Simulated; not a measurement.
# TiGa4Se: a trial structure relaxed, part 2 of 3

Aim: relax a trial structure of TiGa4Se and see where it ends.

DFT PBE, scalar-relativistic, plane waves, PAW. The steps go on from the part before.

## (3) A loose first relaxation

input.yaml

```yaml
crystal:
  lattice:
    - [0.0, 3.97008467, 3.97008467]
    - [3.97008467, 0.0, 3.97008467]
    - [3.97008467, 3.97008467, 0.0]
  atoms:
    - { symbol: Ti, position: [0.5, 0.5, 0.5], spin: 1.0 }
    - { symbol: Ga, position: [0.8747362, 0.3757914, 0.8747362] }
    - { symbol: Ga, position: [0.8747362, 0.8747362, 0.3757914] }
    - { symbol: Ga, position: [0.8747362, 0.8747362, 0.8747362] }
    - { symbol: Ga, position: [0.3757914, 0.8747362, 0.8747362] }
    - { symbol: Se, position: [0.25, 0.25, 0.25] }
basis:
  ecutwfc: 420
kpoints:
  mp_grid: { grid: [4, 4, 4] }
hamiltonian:
  xc: pbe
scf:
  occupations: { method: gaussian, width: 0.1 }
  lower_state_search: "off"
output:
  forces: true
  stress: true
  eigenvalues: true
  populations: true
magnetization:
  spin_polarized: true
relax:
  adjacent_minimum: "off"
  f_tol: 0.04
  max_steps: 70
  cell: { stress_tol: 0.4 }
```

Command:

```console
> dft run input.yaml --threads 1 --pin off --max-ram 2560MiB --backend cpu --events-out ev --progress --plain --runs-dir out
```

Log:

```text
Warning: RAYON_NUM_THREADS=1 ignored (pool sized by the plan → 1); use --threads N
Engine: dft, aarch64-unknown-linux-gnu
Pseudopotentials: kind: paw
Pseudopotential: Ti, paw, valence charge 12, recommended cutoff 420 eV (normal), Ti.paw
Pseudopotential: Ga, paw, valence charge 13, recommended cutoff 420 eV (normal), Ga.paw
Pseudopotential: Se, paw, valence charge 16, recommended cutoff 420 eV (normal), Se.paw
Functional definition: PBE
  parameter kappa = 0.804
  parameter beta = 0.06672455060314922
  exchange = pbe_x(kappa = kappa, mu = beta*pi^2/3)
  correlation = pbe_c(beta = beta)
Crystal: 6 atoms, lattice volume = 125.150 Å³
Basis set: ecut = 420 eV, 2445 PW (Γ), exchange–correlation on 80×80×80 points (8 copies of the dense FFT grid, shifted against one another)
Bands: 49, of which v1, the nominal top of the filled ones, is band 40 counted from 1 (39 counted from 0)
Symmetry: 24 space group operations
Space group: F-43m (ITA 216), of the structure as read, at distance tolerance 5.0e-5 Å
Magnetic group: BNS 216.74 (UNI 1576), of the structure as read, at distance tolerance 5.0e-5 Å
k-points: 8 of 64 (time reversal used)
Non-local potential: Ti, projectors of the file, l = 0: 3, l = 1: 2, l = 2: 3, l = 3: 1
Non-local potential: Ga, projectors of the file, l = 0: 2, l = 1: 2, l = 2: 3, l = 3: 1
Non-local potential: Se, projectors of the file, l = 0: 2, l = 1: 2, l = 2: 3, l = 3: 1
PAW form: soft (Blöchl's): semilocal exchange-correlation on the pseudo side does not see the compensation charge
PAW one-centre angular grid: Ti, 590 points (default); XC on 64 Gauss nodes
PAW one-centre angular grid: Ga, 590 points (default); XC on 64 Gauss nodes
PAW one-centre angular grid: Se, 590 points (default); XC on 64 Gauss nodes
Initial density: superposition of atomic densities (chi_scale 0.1, normalization cell, long waves kept (reshape's long-wave potential 0.00 eV rms))
Starting moments: Σ|m| = 1 μB on 1 of 6 sites
Initial wavefunctions: pseudopotential atomic-orbital guess
Functional: x = pbe(κ = 0.804, μ = 0.2195149727645171), c = pbe(β = 0.06672455060314922)
SCF iter   1: F=—  HF=-23102.943413 eV  |F-HF|=—  |Δ(HF+E_count)|=         —  Δρ=3.87e-2 (↑3.78e-2 ↓3.87e-2)  dr2=1.86e1  dr2_m=1.92e-2  M=0.862 μB ∫|m|=1.270 μB  β_m=1.00  ethr=3.10e-3  ⟨swp⟩=6.3  Hψ=2899  notcnv=0
preconditioner: auto → Kerker (q_TF=auto, 2.532 Å⁻¹)  [metal: Δε(μ)=0.010 eV  Ē_g=13.385 eV  σ=0.100 eV  W_gap=0.06  n_scr=26 (ndim 8)  ℏωp=26.1 eV  f_vac=0.000  D(μ)=4.76/eV (n_scr^D=26)]
spin=Collinear: Kerker preconditioning applied to the charge; magnetization (m = ρ↑ − ρ↓) channel mixes plain (no charge-response kernel on spin).
SCF iter   2: F=—  HF=-23101.388687 eV  |F-HF|=—  |Δ(HF+E_count)|=    1.55e0  Δρ=3.28e-2 (↑3.28e-2 ↓1.77e-2)  dr2=6.43e0  dr2_m=1.58e-1  M=0.448 μB ∫|m|=0.676 μB  β_m=0.30  ethr=3.10e-3  ⟨swp⟩=3.1  Hψ=1479  notcnv=0  defer=31
preconditioner: auto → Resta (q_TF=auto, 2.532 Å⁻¹)  ε∞=4.7  [insulator: Δε(μ)=0.138 eV  Ē_g=13.569 eV  σ=0.100 eV  W_gap=0.67  n_scr=26 (ndim 8)  ℏωp=26.1 eV  f_vac=0.000  D(μ)=3.50/eV (n_scr^D=26)  ε∞_Penn≈4.7]
spin=Collinear: Resta preconditioning applied to the charge; magnetization (m = ρ↑ − ρ↓) channel mixes plain (no charge-response kernel on spin).
SCF iter   3: F=—  HF=-23100.555156 eV  |F-HF|=—  |Δ(HF+E_count)|=   8.34e-1  Δρ=1.68e-2 (↑1.68e-2 ↓1.58e-2)  dr2=2.94e0  dr2_m=2.27e-3  M=0.805 μB ∫|m|=1.088 μB  β_m=1.00  ethr=3.10e-3  ⟨swp⟩=2.6  Hψ=1307  notcnv=0  defer=31
SCF iter   4: F=—  HF=-23100.188522 eV  |F-HF|=—  |Δ(HF+E_count)|=   3.67e-1  Δρ=6.06e-3 (↑5.99e-3 ↓6.06e-3)  dr2=8.65e-2  dr2_m=5.29e-3  M=0.819 μB ∫|m|=0.945 μB  β_m=0.30  ethr=3.10e-3  ⟨swp⟩=2.0  Hψ=1017  notcnv=0  defer=40
SCF iter   5: F=—  HF=-23100.161952 eV  |F-HF|=—  |Δ(HF+E_count)|=   2.66e-2  Δρ=5.24e-3 (↑5.24e-3 ↓1.22e-3)  dr2=5.13e-2  dr2_m=1.03e-2  M=0.781 μB ∫|m|=0.877 μB  β_m=0.30  ethr=1.08e-4  ⟨swp⟩=2.0  Hψ=1482  notcnv=0  defer=40
SCF iter   6: F=—  HF=-23100.150605 eV  |F-HF|=—  |Δ(HF+E_count)|=   1.13e-2  Δρ=2.10e-3 (↑2.10e-3 ↓2.03e-3)  dr2=4.30e-3  dr2_m=3.98e-3  M=0.789 μB ∫|m|=0.887 μB  β_m=1.00  ethr=6.41e-5  ⟨swp⟩=2.0  Hψ=1452  notcnv=0  defer=40
SCF iter   7: F=—  HF=-23100.148123 eV  |F-HF|=—  |Δ(HF+E_count)|=   2.48e-3  Δρ=1.75e-3 (↑1.75e-3 ↓8.38e-4)  dr2=3.18e-3  dr2_m=1.68e-3  M=0.756 μB ∫|m|=0.835 μB  β_m=0.30  ethr=5.38e-6  ⟨swp⟩=2.0  Hψ=1379  notcnv=0  defer=40
SCF iter   8: F=—  HF=-23100.149659 eV  |F-HF|=—  |Δ(HF+E_count)|=   1.54e-3  Δρ=1.61e-3 (↑2.51e-4 ↓1.61e-3)  dr2=6.40e-3  dr2_m=7.73e-4  M=0.750 μB ∫|m|=0.832 μB  β_m=0.30  ethr=3.97e-6  ⟨swp⟩=2.0  Hψ=1303  notcnv=0  defer=40
Mixer restart at iter 8: flushing history
spin-set hold released at iteration 8 (site moments contracting): the magnetisation degrees of freedom join the quasi-Newton model from the next iteration; the mixer history was flushed
SCF iter   9: F=—  HF=-23100.150461 eV  |F-HF|=—  |Δ(HF+E_count)|=   8.02e-4  Δρ=2.47e-3 (↑2.47e-3 ↓6.37e-4)  dr2=8.93e-3  dr2_m=2.70e-3  M=0.715 μB ∫|m|=0.788 μB  β_m=0.31  ethr=3.97e-6  ⟨swp⟩=2.0  Hψ=1299  notcnv=0  defer=40
SCF iter  10: F=—  HF=-23100.150742 eV  |F-HF|=—  |Δ(HF+E_count)|=   2.82e-4  Δρ=1.57e-3 (↑5.47e-4 ↓1.57e-3)  dr2=3.04e-3  dr2_m=1.25e-3  M=0.711 μB ∫|m|=0.789 μB  β_m=0.09  ethr=3.97e-6  ⟨swp⟩=2.1  Hψ=1303  notcnv=0  defer=36
SCF iter  11: F=—  HF=-23100.151002 eV  |F-HF|=—  |Δ(HF+E_count)|=   2.59e-4  Δρ=1.36e-3 (↑9.91e-4 ↓1.36e-3)  dr2=4.48e-4  dr2_m=1.57e-3  M=0.695 μB ∫|m|=0.771 μB  β_m=0.14  ethr=3.80e-6  ⟨swp⟩=1.1  Hψ=751  notcnv=0  defer=36
SCF iter  12: F=—  HF=-23100.152163 eV  |F-HF|=—  |Δ(HF+E_count)|=   1.16e-3  Δρ=1.19e-3 (↑1.17e-3 ↓1.19e-3)  dr2=4.65e-5  dr2_m=1.58e-3  M=0.654 μB ∫|m|=0.725 μB  β_m=0.06  ethr=5.60e-7  ⟨swp⟩=2.0  Hψ=857  notcnv=0  defer=36
SCF iter  13: F=—  HF=-23100.153209 eV  |F-HF|=—  |Δ(HF+E_count)|=   1.05e-3  Δρ=1.14e-3 (↑1.04e-3 ↓1.14e-3)  dr2=8.82e-5  dr2_m=1.35e-3  M=0.618 μB ∫|m|=0.685 μB  β_m=0.08  ethr=5.81e-8  ⟨swp⟩=2.0  Hψ=1444  notcnv=0  defer=36
SCF iter  14: F=—  HF=-23100.155461 eV  |F-HF|=—  |Δ(HF+E_count)|=   2.25e-3  Δρ=9.62e-4 (↑7.22e-4 ↓9.62e-4)  dr2=1.89e-4  dr2_m=8.08e-4  M=0.535 μB ∫|m|=0.590 μB  β_m=0.31  ethr=5.81e-8  ⟨swp⟩=2.8  Hψ=1481  notcnv=0  defer=36
SCF iter  15: F=—  HF=-23100.158616 eV  |F-HF|=—  |Δ(HF+E_count)|=   3.16e-3  Δρ=1.23e-3 (↑1.23e-3 ↓9.64e-4)  dr2=8.39e-3  dr2_m=9.46e-5  M=0.193 μB ∫|m|=0.204 μB  β_m=0.65  ethr=5.81e-8  ⟨swp⟩=3.3  Hψ=2089  notcnv=0  defer=36  recentre
SCF iter  16: F=—  HF=-23100.158610 eV  |F-HF|=—  |Δ(HF+E_count)|=   5.81e-6  Δρ=1.26e-3 (↑1.26e-3 ↓9.76e-4)  dr2=8.74e-3  dr2_m=9.99e-5  M=0.166 μB ∫|m|=0.174 μB  β_m=0.83  ethr=5.81e-8  ⟨swp⟩=2.0  Hψ=1436  notcnv=0  defer=36
SCF iter  17: F=—  HF=-23100.158358 eV  |F-HF|=—  |Δ(HF+E_count)|=   2.52e-4  Δρ=9.51e-4 (↑9.51e-4 ↓6.89e-4)  dr2=4.14e-3  dr2_m=9.15e-5  M=0.056 μB ∫|m|=0.058 μB  β_m=0.83  ethr=5.81e-8  ⟨swp⟩=2.9  Hψ=1459  notcnv=0  defer=36
SCF iter  18: F=—  HF=-23100.158130 eV  |F-HF|=—  |Δ(HF+E_count)|=   2.29e-4  Δρ=3.95e-4 (↑3.95e-4 ↓2.41e-4)  dr2=3.39e-4  dr2_m=6.58e-5  M=-0.252 μB ∫|m|=0.270 μB  β_m=0.96  ethr=5.81e-8  ⟨swp⟩=3.2  Hψ=1580  notcnv=0  defer=36
SCF iter  19: F=—  HF=-23100.158322 eV  |F-HF|=—  |Δ(HF+E_count)|=   1.92e-4  Δρ=1.33e-4 (↑1.33e-4 ↓1.06e-4)  dr2=1.18e-5  dr2_m=1.34e-5  M=-0.219 μB ∫|m|=0.229 μB  β_m=0.98  ethr=5.81e-8  ⟨swp⟩=2.1  Hψ=1437  notcnv=0  defer=32
SCF iter  20: F=—  HF=-23100.158382 eV  |F-HF|=—  |Δ(HF+E_count)|=   5.96e-5  Δρ=1.16e-4 (↑1.16e-4 ↓6.75e-5)  dr2=3.28e-5  dr2_m=3.00e-6  M=-0.141 μB ∫|m|=0.146 μB  β_m=0.98  ethr=1.48e-8  ⟨swp⟩=3.0  Hψ=1521  notcnv=0  defer=32
SCF iter  21: F=—  HF=-23100.158395 eV  |F-HF|=—  |Δ(HF+E_count)|=   1.28e-5  Δρ=7.52e-5 (↑6.29e-5 ↓7.52e-5)  dr2=3.87e-5  dr2_m=9.29e-7  M=-0.172 μB ∫|m|=0.178 μB  β_m=0.92  ethr=1.48e-8  ⟨swp⟩=2.1  Hψ=1429  notcnv=0  defer=32
SCF iter  22: F=—  HF=-23100.158394 eV  |F-HF|=—  |Δ(HF+E_count)|=   9.31e-7  Δρ=2.93e-5 (↑1.93e-5 ↓2.93e-5)  dr2=2.82e-6  dr2_m=3.61e-7  M=-0.187 μB ∫|m|=0.194 μB  β_m=0.92  ethr=1.48e-8  ⟨swp⟩=2.0  Hψ=1399  notcnv=0  defer=32
SCF iter  23: F=—  HF=-23100.158397 eV  |F-HF|=—  |Δ(HF+E_count)|=   2.91e-6  Δρ=1.00e-5 (↑7.94e-6 ↓1.00e-5)  dr2=1.83e-7  dr2_m=7.17e-8  M=-0.172 μB ∫|m|=0.178 μB  β_m=0.96  ethr=3.53e-9  ⟨swp⟩=2.1  Hψ=1407  notcnv=0  defer=32
SCF iter  24: F=—  HF=-23100.158397 eV  |F-HF|=—  |Δ(HF+E_count)|=   4.50e-7  Δρ=5.04e-6 (↑4.70e-6 ↓5.04e-6)  dr2=1.91e-7  dr2_m=8.49e-9  M=-0.168 μB ∫|m|=0.174 μB  β_m=0.76  ethr=1.25e-10  ⟨swp⟩=10.0  Hψ=3558  notcnv=0
iter 25 did not close the SCF: its close was put off for a magnetic moment that had not settled (scf_convergence_deferred on its scf_iter line)
SCF iter  25: F=-23100.158397 eV  HF=-23100.158397 eV  |F-HF|=2.29e-8  |Δ(HF+E_count)|=   6.08e-8  Δρ=3.67e-6 (↑1.42e-6 ↓3.67e-6)  dr2=3.11e-8  dr2_m=4.04e-9  M=-0.165 μB ∫|m|=0.171 μB  β_m=0.78  ethr=1.25e-10  ⟨swp⟩=3.1  Hψ=3004  notcnv=0
iter 26 did not close the SCF: its close was put off for a magnetic moment that had not settled (scf_convergence_deferred on its scf_iter line)
SCF iter  26: F=-23100.158397 eV  HF=-23100.158397 eV  |F-HF|=1.41e-8  |Δ(HF+E_count)|=   5.03e-8  Δρ=2.38e-6 (↑8.28e-7 ↓2.38e-6)  dr2=1.41e-8  dr2_m=1.43e-9  M=-0.162 μB ∫|m|=0.168 μB  β_m=0.74  ethr=3.88e-11  ⟨swp⟩=2.8  Hψ=2833  notcnv=0
iter 27 did not close the SCF: its close was put off for a magnetic moment that had not settled (scf_convergence_deferred on its scf_iter line)
SCF iter  27: F=-23100.158397 eV  HF=-23100.158397 eV  |F-HF|=1.50e-8  |Δ(HF+E_count)|=   2.67e-9  Δρ=2.27e-6 (↑1.34e-6 ↓2.27e-6)  dr2=1.55e-8  dr2_m=1.52e-9  M=-0.159 μB ∫|m|=0.165 μB  β_m=0.66  ethr=1.76e-11  ⟨swp⟩=2.6  Hψ=2679  notcnv=0
SCF iter  28: F=-23100.158397 eV  HF=-23100.158397 eV  |F-HF|=5.82e-11  |Δ(HF+E_count)|=   8.75e-9  Δρ=2.50e-7 (↑2.50e-7 ↓2.33e-7)  dr2=2.41e-10  dr2_m=1.53e-11  M=-0.160 μB ∫|m|=0.166 μB  ethr=1.76e-11  ⟨swp⟩=1.9  Hψ=2398  notcnv=0
SCF 1 converged in 28 iterations: F = -23100.158397 eV  dr2 = 2.41e-10
relax step   1: F+E_penalty+E_count = -23100.15839720 eV  Δ(F+E_penalty+E_count) = +0.000e0 eV  max|allowed force component| = 1.426e-1 eV/Å  Δτ_max = 0.0000 Å  P = -7.890 GPa  Ω = 125.150 Å³  (28 SCF iters, dr2 threshold 1.00e-7 eV, accepted)
[... 29 lines left out ...]
relax step   2: F+E_penalty+E_count = -23100.71319304 eV  Δ(F+E_penalty+E_count) = -5.548e-1 eV  max|allowed force component| = 5.916e-2 eV/Å  Δτ_max = 0.0207 Å  P = -0.699 GPa  Ω = 107.534 Å³  energy of the carried Pulay correction = +4.148e-3 eV  (13 SCF iters, dr2 threshold 6.00e-7 eV, accepted)
[... 19 lines left out ...]
relax step   3: F+E_penalty+E_count = -23100.71545569 eV  Δ(F+E_penalty+E_count) = -2.263e-3 eV  max|allowed force component| = 5.986e-2 eV/Å  Δτ_max = 0.0102 Å  P = +0.344 GPa  Ω = 105.966 Å³  energy of the carried Pulay correction = +4.548e-3 eV  (10 SCF iters, dr2 threshold 6.00e-7 eV, accepted)
[... 22 lines left out ...]
relax step   4: F+E_penalty+E_count = -23100.71683532 eV  Δ(F+E_penalty+E_count) = -1.380e-3 eV  max|allowed force component| = 4.664e-3 eV/Å  Δτ_max = 0.0054 Å  P = +0.015 GPa  Ω = 106.449 Å³  energy of the carried Pulay correction = +4.424e-3 eV  (11 SCF iters, dr2 threshold 2.24e-7 eV, accepted)
[... 14 lines left out ...]
relax step   5: F+E_penalty+E_count = -23100.71222159 eV  Δ(F+E_penalty+E_count) = +4.614e-3 eV  max|allowed force component| = 4.689e-3 eV/Å  Δτ_max = 0.0000 Å  P = +0.013 GPa  Ω = 106.449 Å³  stress off target by 1.27e-2 GPa  SCF on the basis re-selected at this cell (its energy is not comparable with the rows above)  (7 SCF iters)
basis re-selected at this cell: Δ(F+E_penalty+E_count) = +4.614e-3 eV, ΔP = -0.003 GPa vs the last step (what re-selecting the basis moved, of the pressure what is left beyond the Pulay correction that the steps carried, after the strain that the cell walked since its last selection, with what the two solves' SCF thresholds leave and, on support functions, any second-order correction that the steps lacked; it is no measure of the basis error at this ecutwfc). The dense FFT grid was sized anew with the basis: this SCF ran on 36×36×36 points, the steps before it on 40×40×40, so part of this shift can come from that change (see relax.cell in the input reference). This SCF's stress stands 1.27e-2 GPa from its target on what of the cell is left free (relax.cell.stress_tol is 4.00e-1 GPa) and its largest allowed force component is 4.69e-3 eV/Å (relax.f_tol is 4.00e-2 eV/Å): within both
SCF converged after 7 iterations
Magnetization: -0.0000 μB (40.0000 up, 40.0000 down)
Absolute magnetization: 0.0000 μB (∫|ρ↑−ρ↓|, with the PAW one-centre terms)
Spin contamination: 0.0000 ħ² per cell (⟨S²⟩ above its minimum at these occupations)
Per-site moments (μB) at R_I (Å): [(-6.3167406889885495e-6, 1.2852598205801133), (-3.272238186401473e-8, 1.0847607683852343), (-3.272238209867455e-8, 1.0847607683852343), (-3.2722381988303285e-8, 1.0847607683852345), (-3.272238204095918e-8, 1.0847607683852343), (-1.1768524962346723e-6, 1.2879084229348727)]
Free energy (F): -23100.712222 eV
Harris-Foulkes:  -23100.712222 eV  (|F-HF|=4.44e-10)
Internal energy: -23100.686385 eV  (E = F + TS)
E sigma→0 (E₀):  -23100.699303 eV
Entropy (-TS):   -0.025837 eV (-4.306 meV/atom)
Fermi energy:    11.420337 eV
--- Per-component energies (eV) ---
  E_band       = -578.903670
  E_kinetic    = 850.093864
  E_local      = -9904.575157  (includes V_loc(G=0)·N_el)
  E_nonlocal   = 1107.238020
  E_hartree    = 4702.559804
  E_xc         = -479.503078
  E_vxc        = -453.622981  (∫ρ·V_xc dr)
  E_paw        = -10906.138986  (= ΣΔE_a)
  E_vpaw       = -1583.158575  (= ΣTr[D̂ρ^β])
  E_aug_tail   = -0.000881  (compensation charges beyond the density's cutoff)
  E_ewald      = -8470.359970
  E_smearing   = -0.025837  (= −TS)
  E_closure    = -0.000000  (closes the sum)
  Σ components = -23100.712222   (vs F -23100.712222, Δ=0.00e0)
--- Forces (eV/Å), atoms counted from 1 ---
  atom   1  Ti    -0.00000000     0.00000000     0.00000000
  atom   2  Ga    -0.00468935     0.00468935    -0.00468935
  atom   3  Ga    -0.00468935    -0.00468935     0.00468935
  atom   4  Ga     0.00468935     0.00468935     0.00468935
  atom   5  Ga     0.00468935    -0.00468935    -0.00468935
  atom   6  Se    -0.00000000     0.00000000     0.00000000
  max |Σ_I F_I| component: 2.63e-16 eV/Å
--- Stress (GPa, compression-positive) ---
        0.012712      -0.000000      -0.000000
       -0.000000       0.012712       0.000000
       -0.000000       0.000000       0.012712
  P = ⅓ Tr σ = 0.0127 GPa (0.127 kbar)
--- Band table (eV; the first three rows and the last of 16) ---
  k-point 0 ↑: bands = ["-45.9723", "-36.6810", "-36.6810", "-36.6805", "-36.6805", "-36.6805", "-22.2149", "-22.2149", "-22.2149", "-3.9435", "-3.6978", "-3.6978", "-3.6978", "-3.6430", "-3.6430", "-3.4561", "-3.4561", "-3.4561", "-3.2597", "-3.2597", "-3.2597", "-3.2420", "-3.2420", "-3.2232", "-3.2232", "-3.2232", "-3.0518", "-3.0518", "-3.0518", "-2.3284", "2.2550", "6.9924", "6.9924", "6.9924", "7.1661", "8.6999", "8.6999", "8.6999", "9.9988", "9.9988", "10.9184", "10.9184", "10.9184", "13.1831", "13.1831", "13.1831", "14.2175", "14.3751", "14.3751"]
[... 3 lines left out ...]
--- Relaxed structure (4 steps of the walk, 4 accepted, 1 SCFs on fresh bases) ---
  F+E_penalty+E_count = -23100.71222159 eV   max|allowed force component| = 4.689e-3 eV/Å   (the final SCF, on the basis selected at the relaxed cell)
  cell:  # Å, volume = 106.4490 Å³
    - [1.0496466387764915e-32, 3.76158188819927, 3.76158188819927]
    - [3.76158188819927, 2.483993866036603e-34, 3.76158188819927]
    - [3.76158188819927, 3.76158188819927, -3.5221759177390765e-33]
  atoms:
    - { symbol: Ti, position: [0.5, 0.5, 0.5] }
    - { symbol: Ga, position: [0.8735846429875157, 0.3792460710374531, 0.8735846429875156] }
    - { symbol: Ga, position: [0.8735846429875157, 0.8735846429875157, 0.3792460710374531] }
    - { symbol: Ga, position: [0.8735846429875157, 0.8735846429875157, 0.8735846429875157] }
    - { symbol: Ga, position: [0.3792460710374531, 0.8735846429875157, 0.8735846429875156] }
    - { symbol: Se, position: [0.25, 0.25, 0.25] }
--- Löwdin populations: 6 sites ---
  site symbol       q [e]    m [muB]
     0     Ti     11.1379    -0.0000
     1     Ga     13.1539    -0.0000
     2     Ga     13.1539    -0.0000
     3     Ga     13.1539    -0.0000
     4     Ga     13.1539    -0.0000
     5     Se     16.0112    -0.0000
  spilling = 0.002941 (of n_electrons = 80.000000)
```

It took 2.4 min on 1 thread of Arm Neoverse N1, shared host; peak memory 0.43 GiB.

Step by step:

```
step  E - E(step 1) (eV/cell)  largest force component (eV/Å)  pressure (GPa)  volume (Å³)
   1                   0.0000                          0.1426           -7.89       125.15
   2                  -0.5548                          0.0592           -0.70       107.53
   3                  -0.5571                          0.0599            0.34       105.97
   4                  -0.5584                          0.0047            0.02       106.45
   5                  -0.5538                          0.0047            0.01       106.45
```

Step 1 is the start. Step 5 repeats the geometry before it on a plane-wave basis chosen anew for that cell, so its energy need not be comparable with the rows above.

Lengths and angles in the start's conventional setting:

|  | before | after | change |
| --- | --- | --- | --- |
| a (Å) | 7.940 | 7.523 | -5.3 % |
| b (Å) | 7.940 | 7.523 | -5.3 % |
| c (Å) | 7.940 | 7.523 | -5.3 % |
| volume (Å³/atom) | 20.86 | 17.74 | -14.9 % |
| shortest distance (Å) | 2.801 | 2.630 | -6.1 % |
| space group (0.01 Å) | F-43m | F-43m | same |

The run keeps the 24 symmetry operations of the start, so it could not have lowered the symmetry.

By site:

```csv
atom,Löwdin electrons
Ti1,11.14
Ga2,13.15
Ga3,13.15
Ga4,13.15
Ga5,13.15
Se6,16.01
```

The Löwdin counts miss 0.24 of the 80 electrons, which the atomic orbitals do not span, so they are no charges.

[end of part 2 of 3]
